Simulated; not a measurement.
**Molecular dynamics of LaTlPd**

Input:

```yaml
accuracy: low
crystal:
  lattice:
    - [8.006184, 0.0, 0.0]
    - [-4.003092, 6.933559, 0.0]
    - [0.0, 0.0, 7.982821]
  atoms:
    - { symbol: La, position: [0.593673, 0.0, 0.25] }
    - { symbol: La, position: [0.406327, 0.406327, 0.25] }
    - { symbol: La, position: [0.0, 0.593673, 0.25] }
    - { symbol: Tl, position: [0.2591041, 0.0, 0.0] }
    - { symbol: Tl, position: [0.7408959, 0.7408959, 0.0] }
    - { symbol: Tl, position: [0.0, 0.2591041, 0.0] }
    - { symbol: Pd, position: [0.3333333, 0.6666667, 0.0] }
    - { symbol: Pd, position: [0.6666667, 0.3333333, 0.0] }
    - { symbol: Pd, position: [0.0, 0.0, 0.25] }
    - { symbol: La, position: [0.593673, 0.0, 0.75] }
    - { symbol: La, position: [0.406327, 0.406327, 0.75] }
    - { symbol: La, position: [0.0, 0.593673, 0.75] }
    - { symbol: Tl, position: [0.2591041, 0.0, 0.5] }
    - { symbol: Tl, position: [0.7408959, 0.7408959, 0.5] }
    - { symbol: Tl, position: [0.0, 0.2591041, 0.5] }
    - { symbol: Pd, position: [0.3333333, 0.6666667, 0.5] }
    - { symbol: Pd, position: [0.6666667, 0.3333333, 0.5] }
    - { symbol: Pd, position: [0.0, 0.0, 0.75] }
basis:
  ecutwfc: 420.0
kpoints:
  mp_grid: { grid: [2, 2, 2] }
hamiltonian:
  xc: lda
scf:
  occupations: { method: fermi_dirac, width: 0.3 }
  lower_state_search: "off"
md:
  timestep: 2.25
  n_steps: 120
  ensemble: nvt_langevin
  temperature: 3500.0
  initial_velocities: maxwell_boltzmann
  seed: 27729
  friction: 0.02
```

Launched with:

```bash
$ dft run input.yaml --threads 4 --pin off --max-ram 10240MiB --backend cpu --events-out ev --progress --plain --runs-dir out
```

It starts from an unrelaxed structure (largest force component 0.11 eV/Å).

Output, in part (one step line in 2):

```
md step     0: t =     0.00 fs  T =  3305.6 K  F+E_penalty+E_count = -144418.33145160 eV  E_kin = 7.690970 eV  (9 SCF iters)
md step     2: t =     4.50 fs  T =  3396.7 K  F+E_penalty+E_count = -144418.29106783 eV  E_kin = 7.903144 eV  (8 SCF iters)
md step     4: t =     9.00 fs  T =  3295.8 K  F+E_penalty+E_count = -144418.18471016 eV  E_kin = 7.668380 eV  (8 SCF iters)
md step     6: t =    13.50 fs  T =  3581.5 K  F+E_penalty+E_count = -144418.00870339 eV  E_kin = 8.333013 eV  (7 SCF iters)
md step     8: t =    18.00 fs  T =  3839.9 K  F+E_penalty+E_count = -144417.72513469 eV  E_kin = 8.934191 eV  (7 SCF iters)
md step    10: t =    22.50 fs  T =  3583.0 K  F+E_penalty+E_count = -144417.34830185 eV  E_kin = 8.336448 eV  (8 SCF iters)
md step    12: t =    27.00 fs  T =  3914.1 K  F+E_penalty+E_count = -144416.92368505 eV  E_kin = 9.106817 eV  (7 SCF iters)
md step    14: t =    31.50 fs  T =  4072.5 K  F+E_penalty+E_count = -144416.43180857 eV  E_kin = 9.475319 eV  (7 SCF iters)
md step    16: t =    36.00 fs  T =  3531.6 K  F+E_penalty+E_count = -144415.87491380 eV  E_kin = 8.216875 eV  (7 SCF iters)
md step    18: t =    40.50 fs  T =  3226.1 K  F+E_penalty+E_count = -144415.30853617 eV  E_kin = 7.506161 eV  (7 SCF iters)
md step    20: t =    45.00 fs  T =  3093.9 K  F+E_penalty+E_count = -144414.74664307 eV  E_kin = 7.198589 eV  (8 SCF iters)
md step    22: t =    49.50 fs  T =  3273.7 K  F+E_penalty+E_count = -144414.17258224 eV  E_kin = 7.616963 eV  (7 SCF iters)
md step    24: t =    54.00 fs  T =  3585.7 K  F+E_penalty+E_count = -144413.49571724 eV  E_kin = 8.342812 eV  (7 SCF iters)
md step    26: t =    58.50 fs  T =  3730.4 K  F+E_penalty+E_count = -144412.80518329 eV  E_kin = 8.679554 eV  (7 SCF iters)
md step    28: t =    63.00 fs  T =  3599.6 K  F+E_penalty+E_count = -144412.30529033 eV  E_kin = 8.375019 eV  (7 SCF iters)
md step    30: t =    67.50 fs  T =  3249.4 K  F+E_penalty+E_count = -144411.99174800 eV  E_kin = 7.560216 eV  (8 SCF iters)
md step    32: t =    72.00 fs  T =  3395.8 K  F+E_penalty+E_count = -144411.78777561 eV  E_kin = 7.901000 eV  (7 SCF iters)
md step    34: t =    76.50 fs  T =  3771.2 K  F+E_penalty+E_count = -144411.65832660 eV  E_kin = 8.774388 eV  (7 SCF iters)
md step    36: t =    81.00 fs  T =  3272.2 K  F+E_penalty+E_count = -144411.53021814 eV  E_kin = 7.613433 eV  (7 SCF iters)
md step    38: t =    85.50 fs  T =  4034.4 K  F+E_penalty+E_count = -144411.52885524 eV  E_kin = 9.386789 eV  (7 SCF iters)
md step    40: t =    90.00 fs  T =  4365.7 K  F+E_penalty+E_count = -144411.58138489 eV  E_kin = 10.157594 eV  (8 SCF iters)
md step    42: t =    94.50 fs  T =  4282.4 K  F+E_penalty+E_count = -144411.50413667 eV  E_kin = 9.963869 eV  (7 SCF iters)
md step    44: t =    99.00 fs  T =  3790.1 K  F+E_penalty+E_count = -144411.39948886 eV  E_kin = 8.818385 eV  (7 SCF iters)
md step    46: t =   103.50 fs  T =  3401.9 K  F+E_penalty+E_count = -144411.31429862 eV  E_kin = 7.915136 eV  (7 SCF iters)
md step    48: t =   108.00 fs  T =  3488.7 K  F+E_penalty+E_count = -144411.26698352 eV  E_kin = 8.117006 eV  (7 SCF iters)
md step    50: t =   112.50 fs  T =  4094.9 K  F+E_penalty+E_count = -144411.21988652 eV  E_kin = 9.527619 eV  (8 SCF iters)
md step    52: t =   117.00 fs  T =  3448.4 K  F+E_penalty+E_count = -144411.15111831 eV  E_kin = 8.023333 eV  (7 SCF iters)
md step    54: t =   121.50 fs  T =  3329.0 K  F+E_penalty+E_count = -144411.04746379 eV  E_kin = 7.745597 eV  (7 SCF iters)
md step    56: t =   126.00 fs  T =  4156.0 K  F+E_penalty+E_count = -144411.02442292 eV  E_kin = 9.669622 eV  (7 SCF iters)
md step    58: t =   130.50 fs  T =  3564.5 K  F+E_penalty+E_count = -144410.88570820 eV  E_kin = 8.293362 eV  (7 SCF iters)
md step    60: t =   135.00 fs  T =  3347.6 K  F+E_penalty+E_count = -144410.72518986 eV  E_kin = 7.788782 eV  (8 SCF iters)
md step    62: t =   139.50 fs  T =  3220.8 K  F+E_penalty+E_count = -144410.63107264 eV  E_kin = 7.493675 eV  (7 SCF iters)
md step    64: t =   144.00 fs  T =  2894.3 K  F+E_penalty+E_count = -144410.48445662 eV  E_kin = 6.734098 eV  (7 SCF iters)
md step    66: t =   148.50 fs  T =  2710.2 K  F+E_penalty+E_count = -144410.32231805 eV  E_kin = 6.305664 eV  (7 SCF iters)
md step    68: t =   153.00 fs  T =  2440.8 K  F+E_penalty+E_count = -144410.08037268 eV  E_kin = 5.679038 eV  (7 SCF iters)
md step    70: t =   157.50 fs  T =  3183.3 K  F+E_penalty+E_count = -144409.85035312 eV  E_kin = 7.406516 eV  (8 SCF iters)
md step    72: t =   162.00 fs  T =  2991.0 K  F+E_penalty+E_count = -144409.58939419 eV  E_kin = 6.959002 eV  (7 SCF iters)
md step    74: t =   166.50 fs  T =  2660.8 K  F+E_penalty+E_count = -144409.45876995 eV  E_kin = 6.190734 eV  (7 SCF iters)
md step    76: t =   171.00 fs  T =  3055.7 K  F+E_penalty+E_count = -144409.51851368 eV  E_kin = 7.109735 eV  (7 SCF iters)
md step    78: t =   175.50 fs  T =  3518.0 K  F+E_penalty+E_count = -144409.74571458 eV  E_kin = 8.185250 eV  (7 SCF iters)
md step    80: t =   180.00 fs  T =  3865.9 K  F+E_penalty+E_count = -144409.77550110 eV  E_kin = 8.994708 eV  (8 SCF iters)
md step    82: t =   184.50 fs  T =  3748.6 K  F+E_penalty+E_count = -144409.69120121 eV  E_kin = 8.721842 eV  (7 SCF iters)
md step    84: t =   189.00 fs  T =  3393.5 K  F+E_penalty+E_count = -144409.67824852 eV  E_kin = 7.895569 eV  (7 SCF iters)
md step    86: t =   193.50 fs  T =  2884.6 K  F+E_penalty+E_count = -144409.70619527 eV  E_kin = 6.711454 eV  (7 SCF iters)
md step    88: t =   198.00 fs  T =  2265.6 K  F+E_penalty+E_count = -144409.77827251 eV  E_kin = 5.271335 eV  (7 SCF iters)
md step    90: t =   202.50 fs  T =  2502.3 K  F+E_penalty+E_count = -144409.96548942 eV  E_kin = 5.822039 eV  (8 SCF iters)
md step    92: t =   207.00 fs  T =  2618.1 K  F+E_penalty+E_count = -144410.26159093 eV  E_kin = 6.091585 eV  (7 SCF iters)
md step    94: t =   211.50 fs  T =  3130.9 K  F+E_penalty+E_count = -144410.62505652 eV  E_kin = 7.284672 eV  (7 SCF iters)
md step    96: t =   216.00 fs  T =  3833.6 K  F+E_penalty+E_count = -144410.90192545 eV  E_kin = 8.919499 eV  (7 SCF iters)
md step    98: t =   220.50 fs  T =  3410.8 K  F+E_penalty+E_count = -144411.15042289 eV  E_kin = 7.935857 eV  (7 SCF iters)
md step   100: t =   225.00 fs  T =  3617.0 K  F+E_penalty+E_count = -144411.39982816 eV  E_kin = 8.415570 eV  (8 SCF iters)
md step   102: t =   229.50 fs  T =  3521.9 K  F+E_penalty+E_count = -144411.64371233 eV  E_kin = 8.194330 eV  (7 SCF iters)
md step   104: t =   234.00 fs  T =  4163.6 K  F+E_penalty+E_count = -144411.88536858 eV  E_kin = 9.687478 eV  (7 SCF iters)
md step   106: t =   238.50 fs  T =  3707.9 K  F+E_penalty+E_count = -144412.08761431 eV  E_kin = 8.626997 eV  (7 SCF iters)
md step   108: t =   243.00 fs  T =  3739.1 K  F+E_penalty+E_count = -144412.29223231 eV  E_kin = 8.699667 eV  (7 SCF iters)
md step   110: t =   247.50 fs  T =  3534.9 K  F+E_penalty+E_count = -144412.45266216 eV  E_kin = 8.224511 eV  (8 SCF iters)
md step   112: t =   252.00 fs  T =  3739.2 K  F+E_penalty+E_count = -144412.66199158 eV  E_kin = 8.699924 eV  (7 SCF iters)
md step   114: t =   256.50 fs  T =  3794.2 K  F+E_penalty+E_count = -144412.82730896 eV  E_kin = 8.827920 eV  (7 SCF iters)
md step   116: t =   261.00 fs  T =  4040.1 K  F+E_penalty+E_count = -144413.00836921 eV  E_kin = 9.400008 eV  (7 SCF iters)
md step   118: t =   265.50 fs  T =  5149.5 K  F+E_penalty+E_count = -144413.14519286 eV  E_kin = 11.981264 eV  (7 SCF iters)
md step   120: t =   270.00 fs  T =  5385.0 K  F+E_penalty+E_count = -144413.13156779 eV  E_kin = 12.529105 eV  (8 SCF iters)
```

The run went to its last step. A run of 0.27 ps of so small a system gives no equilibrium averages. Limits of this set-up: coarse k mesh, low accuracy level.

Mean squared displacements from the first frame to the last, about the centre of mass: La 0.32 Å², Tl 0.17 Å², Pd 0.28 Å².

Last frame:

```xyz
18
Lattice="8.0062 0.0000 0.0000 -4.0031 6.9336 0.0000 0.0000 0.0000 7.9828" Properties=species:S:1:pos:R:3
La 4.243 -0.114 2.227
La 1.484 2.594 1.943
La -2.521 4.292 1.647
Tl 1.808 -0.143 -0.246
Tl 2.555 5.292 0.576
Tl -1.393 1.744 0.452
Pd 0.090 4.919 0.025
Pd 3.561 2.013 -0.177
Pd -0.072 -0.275 2.318
La 4.294 0.816 5.742
La 0.720 2.867 6.518
La -2.527 4.271 5.560
Tl 1.794 0.402 4.039
Tl 2.714 5.373 4.211
Tl -1.306 1.606 3.646
Pd -0.080 4.474 3.533
Pd 3.397 2.529 3.661
Pd -0.794 0.227 6.392
```

Run time: 17 min on 4 threads of Intel(R) Xeon(R) Platinum 8175M CPU @ 2.50GHz (Skylake/Cascade Lake) (shared host), peak memory 2.5 GiB.
